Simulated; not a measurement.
# CH7GeIn: a spread of methods and bases

How do the results and run time of CH7GeIn respond when the settings are drawn wide?

Method: the settings change from run to run; program: unnamed code, Gaussian basis.

### Step 1. The geometry

An earlier PBE0-D4 in a triple-zeta def2 set relaxation fixed the geometry. In takes a core potential in def2 sets; no spin-orbit term is included.

10 atoms, charge 0, spin multiplicity 1.

Atoms are counted from 1 here; the program's logs count them from 0.

Bond lengths: C1–In2 2.247 Å, C1–H4 1.096 Å, C1–H5 1.096 Å, C1–H6 1.096 Å, Ge3–H7 1.547 Å, Ge3–H8 1.532 Å, Ge3–H9 1.532 Å, Ge3–H10 1.535 Å. Angles: In2–C1–H4 112.1°, In2–C1–H5 109.4°, In2–C1–H6 112.2°, H4–C1–H5 107.5°, H4–C1–H6 107.8°, H5–C1–H6 107.5°, H7–Ge3–H8 108.8°, H7–Ge3–H9 109.1°, H7–Ge3–H10 108.1°, H8–Ge3–H9 110.5°, H8–Ge3–H10 110.1°, H9–Ge3–H10 110.2°.

### Step 2. r2SCAN50/ANO-RCC-VTZP

Set apart from the defaults: D3(BJ) dispersion, the search for lower states set to full.

File in.yaml:

```yaml
crystal:
  periodic: [false, false, false]
  atoms:
    - {symbol: C, position_ang: [-1.270572, 1.335354, 0.193022]}
    - {symbol: In, position_ang: [0.288860, 1.764010, 1.752549]}
    - {symbol: Ge, position_ang: [1.137473, -1.399814, -0.353612]}
    - {symbol: H, position_ang: [-0.863106, 1.385321, -0.822820]}
    - {symbol: H, position_ang: [-2.071530, 2.079961, 0.263817]}
    - {symbol: H, position_ang: [-1.727321, 0.347869, 0.323452]}
    - {symbol: H, position_ang: [1.550968, -0.387737, 0.741338]}
    - {symbol: H, position_ang: [-0.170766, -2.077488, 0.067223]}
    - {symbol: H, position_ang: [0.954220, -0.654904, -1.679459]}
    - {symbol: H, position_ang: [2.254773, -2.443870, -0.482610]}
basis:
  gaussian: {orbitals: ANO-RCC-VTZP}
hamiltonian: {xc: {name: r2SCAN50}, dispersion: d3bj}
scf: {lower_state_search: full}
output: {forces: true}
```

Run with:

```bash
$ dft run in.yaml --threads 4 --pin off --events-out ev --progress --plain --max-ram 10444MiB
```

Standard output:

```text
Warning: the engine holds no damping parameters fitted to this dispersion correction and functional, so the run takes those fitted to r2scan50 beside the three-body term, which d3bj leaves out (hamiltonian.dispersion, under Limitations)
Functional definition: r2SCAN50
  name "r2SCAN50"
  cite "Bursch, Neugebauer, Ehlert & Grimme, J. Chem. Phys. 156, 134105 (2022) doi:10.1063/5.0086040"
  cite "Furness, Kaplan, Ning, Perdew & Sun, J. Phys. Chem. Lett. 11, 8208 (2020) doi:10.1021/acs.jpclett.0c02405"
  cite "Furness, Kaplan, Ning, Perdew & Sun, J. Phys. Chem. Lett. 11, 9248 (2020) doi:10.1021/acs.jpclett.0c03077"
  parent r2scan
  parameter a = 0.5
  parameter k0 = 0.174
  parameter k1 = 0.065
  parameter a1 = 4.9479
  exchange = (1 - a)*r2scan_x(k0 = k0, k1 = k1, a1 = a1) + a*exact_x
  correlation = r2scan_c
2066 factors; their error is unknown
mean field evaluation 1: about -218280.3990 eV, gradient 4.7e1 eV
mean field evaluation 2: about -218279.5023 eV, gradient 4.9e1 eV
mean field evaluation 4: about -218285.9816 eV, gradient 1.9e0 eV
mean field evaluation 8: about -218285.9887 eV, gradient 8.6e-2 eV
mean field evaluation 16: about -218286.6710 eV, gradient 5.2e-4 eV
mean field -218286.67097696 eV, -8021.8871983836 hartree, gradient 2.8e-5 eV, S^2 0.000000; 0 other end points of the search recorded, 0 dependent functions left out
the calculation of the forces begins
reference -218286.67099948 eV, -8021.8871992112 hartree; 47, 47 occupied and 192, 192 virtual orbitals, 2066 factors
Total energy: -218286.75647410 eV, -8021.8903403455 hartree
Relativity: scalar
Atom 0 at    -1.270572     1.335354     0.193022 Å, force    -0.076239    -0.017109    -0.069334 eV/Å
Atom 1 at     0.288860     1.764010     1.752549 Å, force    -0.174544    -0.035304    -0.163738 eV/Å
Atom 2 at     1.137473    -1.399814    -0.353612 Å, force     0.002613    -0.001543     0.002886 eV/Å
Atom 3 at    -0.863106     1.385321    -0.822820 Å, force    -0.120991    -0.018398     0.303939 eV/Å
Atom 4 at    -2.071530     2.079961     0.263817 Å, force     0.240010    -0.225848    -0.023800 eV/Å
Atom 5 at    -1.727321     0.347869     0.323452 Å, force     0.140492     0.293836    -0.041861 eV/Å
Atom 6 at     1.550968    -0.387737     0.741338 Å, force    -0.101814    -0.261054    -0.281591 eV/Å
Atom 7 at    -0.170766    -2.077488     0.067223 Å, force     0.335950     0.180114    -0.108960 eV/Å
Atom 8 at     0.954220    -0.654904    -1.679459 Å, force     0.045004    -0.189469     0.345311 eV/Å
Atom 9 at     2.254773    -2.443870    -0.482610 Å, force    -0.290481     0.274775     0.037149 eV/Å
Dipole moment:     0.041895    -0.101907    -0.058459 e Å
```

It took 22 s on 4 threads of Arm Neoverse V1, shared host; peak memory 1.2 GiB.

Largest force 0.402 eV/Å, dipole 0.60 D.

### Step 3. SVWN5/STO-3G

Options: unrestricted orbitals, the search for lower states set to full.

Changes to in.yaml since step 2:

```diff
@@ -14,4 +14,5 @@
 basis:
-  gaussian: {orbitals: ANO-RCC-VTZP}
-hamiltonian: {xc: {name: r2SCAN50}, dispersion: d3bj}
+  gaussian: {orbitals: STO-3G}
+magnetization: {spin_polarized: true, initial_magnetization: 0}
+hamiltonian: {xc: {name: SVWN5}}
 scf: {lower_state_search: full}
```

The command is unchanged.

Standard output:

```text
Functional definition: SVWN5
  name "SVWN5"
  cite "Dirac, Proc. Camb. Phil. Soc. 26, 376 (1930) doi:10.1017/S0305004100016108"
  cite "Slater, Phys. Rev. 81, 385 (1951) doi:10.1103/PhysRev.81.385"
  cite "Vosko, Wilk & Nusair, Can. J. Phys. 58, 1200 (1980) doi:10.1139/p80-159"
  exchange = slater_x
  correlation = vwn5_c
710 factors; integrals over basis functions are off by at most 6.0e-5 eV
mean field evaluation 1: about -210962.5907 eV, gradient 3.2e2 eV
mean field evaluation 2: about -210962.5425 eV, gradient 3.2e2 eV
mean field evaluation 4: about -211163.2109 eV, gradient 6.3e1 eV
mean field evaluation 8: about -211438.9370 eV, gradient 4.4e0 eV
mean field evaluation 16: about -211439.1771 eV, gradient 3.9e-3 eV
mean field evaluation 32: about -211407.2057 eV, gradient 8.4e1 eV
mean field evaluation 64: about -211406.4077 eV, gradient 4.8e1 eV
mean field -211439.17707414 eV, -7770.2464388528 hartree, gradient 6.5e-5 eV, S^2 0.000000; 2 other end points of the search recorded, 0 dependent functions left out
the calculation of the forces begins
reference -211439.17709855 eV, -7770.2464397500 hartree; 47, 47 occupied and 10, 10 virtual orbitals, 710 factors
Total energy: -211439.17709855 eV, -7770.2464397500 hartree
Atom 0 at    -1.270572     1.335354     0.193022 Å, force     1.621381     0.587197     1.760981 eV/Å
Atom 1 at     0.288860     1.764010     1.752549 Å, force    -1.404509    -0.750383    -1.736481 eV/Å
Atom 2 at     1.137473    -1.399814    -0.353612 Å, force    -0.000847    -0.085349    -0.058528 eV/Å
Atom 3 at    -0.863106     1.385321    -0.822820 Å, force     0.073391    -0.009561    -0.130266 eV/Å
Atom 4 at    -2.071530     2.079961     0.263817 Å, force    -0.155570     0.071992    -0.055896 eV/Å
Atom 5 at    -1.727321     0.347869     0.323452 Å, force    -0.031588    -0.141600     0.018459 eV/Å
Atom 6 at     1.550968    -0.387737     0.741338 Å, force    -0.711619    -1.290490    -1.504091 eV/Å
Atom 7 at    -0.170766    -2.077488     0.067223 Å, force     2.139416     1.115699    -0.685589 eV/Å
Atom 8 at     0.954220    -0.654904    -1.679459 Å, force     0.297730    -1.210455     2.174909 eV/Å
Atom 9 at     2.254773    -2.443870    -0.482610 Å, force    -1.827786     1.712950     0.216500 eV/Å
Dipole moment:     0.040824    -0.086999    -0.044265 e Å
```

Run time: 2 s. Hardware: 4 threads of Arm Neoverse V1, shared host.

Largest force 2.514 eV/Å, dipole 0.51 D, ⟨S²⟩ 0.000.

### Step 4. B3LYP/def2-mTZVPP

This run has charge -1, multiplicity 2, coordinates scaled by 0.96, D3(BJ) dispersion.

File in.yaml:

```yaml
crystal:
  periodic: [false, false, false]
  atoms:
    - {symbol: C, position_ang: [-1.219749, 1.281939, 0.185301]}
    - {symbol: In, position_ang: [0.277305, 1.693450, 1.682447]}
    - {symbol: Ge, position_ang: [1.091974, -1.343821, -0.339467]}
    - {symbol: H, position_ang: [-0.828582, 1.329908, -0.789907]}
    - {symbol: H, position_ang: [-1.988669, 1.996762, 0.253264]}
    - {symbol: H, position_ang: [-1.658228, 0.333955, 0.310514]}
    - {symbol: H, position_ang: [1.488930, -0.372227, 0.711685]}
    - {symbol: H, position_ang: [-0.163936, -1.994389, 0.064534]}
    - {symbol: H, position_ang: [0.916052, -0.628708, -1.612280]}
    - {symbol: H, position_ang: [2.164582, -2.346116, -0.463306]}
basis:
  gaussian: {orbitals: def2-mTZVPP}
total_charge: -1
magnetization: {spin_polarized: true, initial_magnetization: 1}
hamiltonian: {xc: {name: B3LYP}, dispersion: d3bj}
```

Launched as before.

Standard output:

```text
Functional definition: B3LYP
  name "B3LYP"
  cite "Stephens, Devlin, Chabalowski & Frisch, J. Phys. Chem. 98, 11623 (1994) doi:10.1021/j100096a001"
  cite "Becke, Phys. Rev. A 38, 3098 (1988) doi:10.1103/PhysRevA.38.3098"
  cite "Lee, Yang & Parr, Phys. Rev. B 37, 785 (1988) doi:10.1103/PhysRevB.37.785"
  cite "Vosko, Wilk & Nusair, Can. J. Phys. 58, 1200 (1980) doi:10.1139/p80-159"
  parameter a0 = 0.2
  parameter ax = 0.72
  parameter ac = 0.81
  exchange = (1 - a0 - ax)*slater_x + ax*b88_x + a0*exact_x
  correlation = (1 - ac)*vwn_rpa_c + ac*lyp_c
1294 factors; integrals over basis functions are off by at most 1.5e-3 eV
mean field evaluation 1: about -62841.7274 eV, gradient 3.3e1 eV
mean field evaluation 2: about -62837.0862 eV, gradient 4.3e1 eV
mean field evaluation 4: about -62845.8977 eV, gradient 2.0e0 eV
mean field evaluation 8: about -62845.9762 eV, gradient 5.7e-2 eV
mean field evaluation 16: about -62845.9762 eV, gradient 6.7e-4 eV
mean field evaluation 32: about -62845.9762 eV, gradient 1.7e-5 eV
mean field -62845.97621502 eV, -2309.5470273693 hartree, gradient 9.5e-6 eV, S^2 0.752265; 3 other end points of the search recorded, 0 dependent functions left out
reference -62845.97649634 eV, -2309.5470377075 hartree; 34, 33 occupied and 92, 93 virtual orbitals, 1294 factors
Total energy: -62846.38917038 eV, -2309.5622031989 hartree
```

Wall time 7 s (4 threads of Arm Neoverse V1, shared host); peak memory 0.43 GiB.

⟨S²⟩ 0.752.

### Step 5. B97M-V/def2-SVP

Set apart from the defaults: charge -1, multiplicity 2, relativity set to scalar, high accuracy.

File in.yaml:

```yaml
crystal:
  periodic: [false, false, false]
  atoms:
    - {symbol: C, position_ang: [-1.270572, 1.335354, 0.193022]}
    - {symbol: In, position_ang: [0.288860, 1.764010, 1.752549]}
    - {symbol: Ge, position_ang: [1.137473, -1.399814, -0.353612]}
    - {symbol: H, position_ang: [-0.863106, 1.385321, -0.822820]}
    - {symbol: H, position_ang: [-2.071530, 2.079961, 0.263817]}
    - {symbol: H, position_ang: [-1.727321, 0.347869, 0.323452]}
    - {symbol: H, position_ang: [1.550968, -0.387737, 0.741338]}
    - {symbol: H, position_ang: [-0.170766, -2.077488, 0.067223]}
    - {symbol: H, position_ang: [0.954220, -0.654904, -1.679459]}
    - {symbol: H, position_ang: [2.254773, -2.443870, -0.482610]}
basis:
  gaussian: {orbitals: def2-SVP}
total_charge: -1
magnetization: {spin_polarized: true, initial_magnetization: 1}
hamiltonian: {xc: {name: B97M-V}, pseudopotentials: {relativity: scalar}}
accuracy: high
output: {forces: true}
```

Same command.

Standard output:

```text
Functional definition: B97M-V
  name "B97M-V"
  cite "Mardirossian & Head-Gordon, J. Chem. Phys. 142, 074111 (2015) doi:10.1063/1.4907719"
  cite "Becke, J. Chem. Phys. 107, 8554 (1997) doi:10.1063/1.475007"
  cite "Vydrov & Van Voorhis, J. Chem. Phys. 133, 244103 (2010) doi:10.1063/1.3521275"
  # Of w^i u^j: cxij and so on, Table III.
  parameter cx00 = 1.000
  parameter cx01 = 1.308
  parameter cx02 = 1.901
  parameter cx10 = 0.416
  parameter cx11 = 3.070
  parameter css00 = 1.000
  parameter css02 = -1.855
  parameter css10 = -5.668
  parameter css32 = -20.497
  parameter css42 = -20.364
  parameter cos00 = 1.000
  parameter cos01 = 1.573
  parameter cos03 = -6.298
  parameter cos10 = 2.535
  parameter cos32 = -6.427
  parameter b = 6.0
  parameter c = 0.01
  gx(w, u) = cx00 + cx01*u + cx02*u^2 + (cx10 + cx11*u)*w
  gss(w, u) = css00 + css02*u^2 + css10*w + (css32*w^3 + css42*w^4)*u^2
  gos(w, u) = cos00 + cos01*u + cos03*u^3 + cos10*w + cos32*w^3*u^2
  exchange = spin_sum(e_x_unif_s*gx(b97_w, b97_u_x))
  correlation = spin_sum(e_c_pw_mod_same_spin*gss(b97_w, b97_u_same))
      + integral(e_c_pw_mod_opposite_spin*gos(b97_w_opposite, b97_u_opposite)) + vv10(b, c)
2526 factors; integrals over basis functions are off by at most 1.8e-8 eV
mean field evaluation 1: about -63286.8003 eV, gradient 2.7e1 eV
mean field evaluation 2: about -63275.9380 eV, gradient 4.6e1 eV
mean field evaluation 4: about -63290.2842 eV, gradient 2.8e0 eV
mean field evaluation 8: about -63290.3477 eV, gradient 6.9e-2 eV
mean field evaluation 16: about -63290.3477 eV, gradient 6.6e-4 eV
mean field evaluation 32: about -63290.0442 eV, gradient 3.1e0 eV
mean field -63290.34768414 eV, -2325.8773776537 hartree, gradient 4.6e-8 eV, S^2 0.751792; 5 other end points of the search recorded, 0 dependent functions left out
the calculation of the forces begins
reference -63290.34769046 eV, -2325.8773778861 hartree; 34, 33 occupied and 73, 74 virtual orbitals, 2526 factors
Total energy: -63290.34769046 eV, -2325.8773778861 hartree
Relativity: scalar
Atom 0 at    -1.270572     1.335354     0.193022 Å, force    -0.119794    -0.281074    -0.357275 eV/Å
Atom 1 at     0.288860     1.764010     1.752549 Å, force     0.649283     0.241182     0.712851 eV/Å
Atom 2 at     1.137473    -1.399814    -0.353612 Å, force    -0.073258     0.590544     0.491225 eV/Å
Atom 3 at    -0.863106     1.385321    -0.822820 Å, force    -0.036559     0.034269    -0.292031 eV/Å
Atom 4 at    -2.071530     2.079961     0.263817 Å, force    -0.218272     0.151443    -0.020157 eV/Å
Atom 5 at    -1.727321     0.347869     0.323452 Å, force    -0.226090    -0.186994    -0.039182 eV/Å
Atom 6 at     1.550968    -0.387737     0.741338 Å, force     0.000003    -0.122732    -0.139244 eV/Å
Atom 7 at    -0.170766    -2.077488     0.067223 Å, force     0.016547    -0.123241    -0.156067 eV/Å
Atom 8 at     0.954220    -0.654904    -1.679459 Å, force    -0.016293    -0.151005    -0.090093 eV/Å
Atom 9 at     2.254773    -2.443870    -0.482610 Å, force     0.024431    -0.152391    -0.110027 eV/Å
Dipole moment:     0.178759    -1.002078    -0.743634 e Å
```

It took 84 s on 4 threads of Arm Neoverse V1, shared host; peak memory 1.2 GiB.

Largest force 0.994 eV/Å, ⟨S²⟩ 0.752.

### Step 6. B2GP-PLYP/def2-TZVPD

Options: charge +1, multiplicity 2, atoms shaken by 0.15 Å.

File in.yaml:

```yaml
crystal:
  periodic: [false, false, false]
  atoms:
    - {symbol: C, position_ang: [-1.501821, 1.145841, 0.232863]}
    - {symbol: In, position_ang: [0.268698, 1.953466, 1.833569]}
    - {symbol: Ge, position_ang: [0.996229, -1.187108, -0.285848]}
    - {symbol: H, position_ang: [-1.045772, 1.307934, -0.747566]}
    - {symbol: H, position_ang: [-2.182032, 2.250853, 0.306358]}
    - {symbol: H, position_ang: [-1.614310, 0.343110, 0.374055]}
    - {symbol: H, position_ang: [1.388781, -0.536587, 0.605255]}
    - {symbol: H, position_ang: [-0.162075, -1.858524, -0.030446]}
    - {symbol: H, position_ang: [0.894452, -0.459041, -1.640322]}
    - {symbol: H, position_ang: [2.380617, -2.564722, -0.441455]}
basis:
  gaussian: {orbitals: def2-TZVPD}
total_charge: 1
magnetization: {spin_polarized: true, initial_magnetization: 1}
hamiltonian: {xc: {name: B2GP-PLYP}}
```

Same command.

Standard output:

```text
Functional definition: B2GP-PLYP
  name "B2GP-PLYP"
  cite "Karton, Tarnopolsky, Lamère, Schatz & Martin, J. Phys. Chem. A 112, 12868 (2008) doi:10.1021/jp801805p"
  cite "Becke, Phys. Rev. A 38, 3098 (1988) doi:10.1103/PhysRevA.38.3098"
  cite "Lee, Yang & Parr, Phys. Rev. B 37, 785 (1988) doi:10.1103/PhysRevB.37.785"
  parameter a = 0.65
  parameter c = 0.36
  exchange = (1 - a)*b88_x + a*exact_x
  correlation = (1 - c)*lyp_c + c*(mp2_os + mp2_ss)
1624 factors; integrals over basis functions are off by at most 1.1e-3 eV
mean field evaluation 1: about -62786.0674 eV, gradient 4.6e1 eV
mean field evaluation 2: about -62786.0800 eV, gradient 4.6e1 eV
mean field evaluation 4: about -62798.5219 eV, gradient 4.9e0 eV
mean field evaluation 8: about -62798.9680 eV, gradient 4.0e-1 eV
mean field evaluation 16: about -62798.9736 eV, gradient 3.8e-3 eV
mean field evaluation 32: about -62794.5999 eV, gradient 6.1e0 eV
mean field -62798.97358074 eV, -2307.8197124191 hartree, gradient 5.9e-6 eV, S^2 0.776905; 1 other end points of the search recorded, 0 dependent functions left out
14 core orbitals not correlated: weight in the atoms' cores, before any rotation towards them, 1.000 or more for the frozen orbitals, at most 0.000 for the correlated occupied ones
reference -62798.97371710 eV, -2307.8197174302 hartree; 19, 18 occupied and 177, 178 virtual orbitals, 1624 factors
second order -21.54812498 eV of doubles, -0.00000000 eV of singles
Total energy: -62806.73104209 eV, -2308.1047938656 hartree
```

It took 14 s on 4 threads of Arm Neoverse V1, shared host; peak memory 0.82 GiB.

⟨S²⟩ 0.777.

### Step 7. wB97M-V/def2-TZVPP

This run has the search for lower states set to off.

File in.yaml:

```yaml
crystal:
  periodic: [false, false, false]
  atoms:
    - {symbol: C, position_ang: [-1.270572, 1.335354, 0.193022]}
    - {symbol: In, position_ang: [0.288860, 1.764010, 1.752549]}
    - {symbol: Ge, position_ang: [1.137473, -1.399814, -0.353612]}
    - {symbol: H, position_ang: [-0.863106, 1.385321, -0.822820]}
    - {symbol: H, position_ang: [-2.071530, 2.079961, 0.263817]}
    - {symbol: H, position_ang: [-1.727321, 0.347869, 0.323452]}
    - {symbol: H, position_ang: [1.550968, -0.387737, 0.741338]}
    - {symbol: H, position_ang: [-0.170766, -2.077488, 0.067223]}
    - {symbol: H, position_ang: [0.954220, -0.654904, -1.679459]}
    - {symbol: H, position_ang: [2.254773, -2.443870, -0.482610]}
basis:
  gaussian: {orbitals: def2-TZVPP}
hamiltonian: {xc: {name: wB97M-V}}
scf: {lower_state_search: off}
output: {forces: true}
```

The command is unchanged.

Standard output:

```text
Functional definition: wB97M-V
  name "wB97M-V"
  cite "Mardirossian & Head-Gordon, J. Chem. Phys. 144, 214110 (2016) doi:10.1063/1.4952647"
  cite "Becke, J. Chem. Phys. 107, 8554 (1997) doi:10.1063/1.475007"
  cite "Vydrov & Van Voorhis, J. Chem. Phys. 133, 244103 (2010) doi:10.1063/1.3521275"
  # Of w^i u^j: cxij and so on, Table III.
  parameter omega = 0.3/bohr
  parameter cx = 0.15
  parameter cx01 = 1.007
  parameter cx10 = 0.259
  parameter css00 = 0.443
  parameter css04 = -1.437
  parameter css10 = -4.535
  parameter css20 = -3.390
  parameter css43 = 4.278
  parameter cos00 = 1.000
  parameter cos10 = 1.358
  parameter cos20 = 2.924
  parameter cos21 = -8.812
  parameter cos60 = -1.390
  parameter cos61 = 9.142
  parameter b = 6.0
  parameter c = 0.01
  gx(w, u) = 1 - cx + cx01*u + cx10*w
  gss(w, u) = css00 + css04*u^4 + css10*w + css20*w^2 + css43*w^4*u^3
  gos(w, u) = cos00 + cos10*w + (cos20 + cos21*u)*w^2 + (cos60 + cos61*u)*w^6
  exchange = spin_sum(e_x_unif_sr(omega)*gx(b97_w, b97_u_x)) + cx*exact_x_sr(omega) + exact_x_lr(omega)
  correlation = spin_sum(e_c_pw_mod_same_spin*gss(b97_w, b97_u_same))
      + integral(e_c_pw_mod_opposite_spin*gos(b97_w_opposite, b97_u_opposite)) + vv10(b, c)
these checks for a lower state are left out or cut short: stability, starts, cluster_reference, orbital_swaps, neighbouring_geometries, increment
1403 factors; their error is unknown
331 factors; integrals over basis functions are off by at most 1.9e-5 eV
mean field evaluation 1: about -62831.2536 eV, gradient 5.0e1 eV
mean field evaluation 2: about -62831.7947 eV, gradient 4.7e1 eV
mean field evaluation 4: about -62837.0529 eV, gradient 1.2e0 eV
mean field evaluation 8: about -62837.0666 eV, gradient 4.2e-2 eV
mean field evaluation 16: about -62837.2483 eV, gradient 1.3e-4 eV
mean field -62837.24829672 eV, -2309.2262822879 hartree, gradient 5.6e-6 eV, S^2 0.000000; 0 other end points of the search recorded, 0 dependent functions left out
the calculation of the forces begins
reference -62837.24835301 eV, -2309.2262843563 hartree; 33, 33 occupied and 194, 194 virtual orbitals, 1403 factors
Total energy: -62837.24835301 eV, -2309.2262843563 hartree
Atom 0 at    -1.270572     1.335354     0.193022 Å, force     0.045108    -0.008632     0.029176 eV/Å
Atom 1 at     0.288860     1.764010     1.752549 Å, force    -0.079664     0.027691    -0.035380 eV/Å
Atom 2 at     1.137473    -1.399814    -0.353612 Å, force     0.002780     0.009804     0.011106 eV/Å
Atom 3 at    -0.863106     1.385321    -0.822820 Å, force    -0.042632    -0.008849     0.062067 eV/Å
Atom 4 at    -2.071530     2.079961     0.263817 Å, force     0.057661    -0.061894    -0.012279 eV/Å
Atom 5 at    -1.727321     0.347869     0.323452 Å, force     0.022470     0.068615    -0.024536 eV/Å
Atom 6 at     1.550968    -0.387737     0.741338 Å, force    -0.024846    -0.114224    -0.112725 eV/Å
Atom 7 at    -0.170766    -2.077488     0.067223 Å, force     0.097392     0.053710    -0.031089 eV/Å
Atom 8 at     0.954220    -0.654904    -1.679459 Å, force     0.013652    -0.053992     0.100818 eV/Å
Atom 9 at     2.254773    -2.443870    -0.482610 Å, force    -0.091920     0.087773     0.012842 eV/Å
Dipole moment:     0.051019    -0.091908    -0.042911 e Å
Checks for a lower state left out: stability, starts, cluster_reference, orbital_swaps, neighbouring_geometries, increment
```

It took 9 s on 4 threads of Arm Neoverse V1, shared host; peak memory 0.72 GiB.

Largest force 0.162 eV/Å, dipole 0.55 D.

(Part 1 of 2 ends here.)
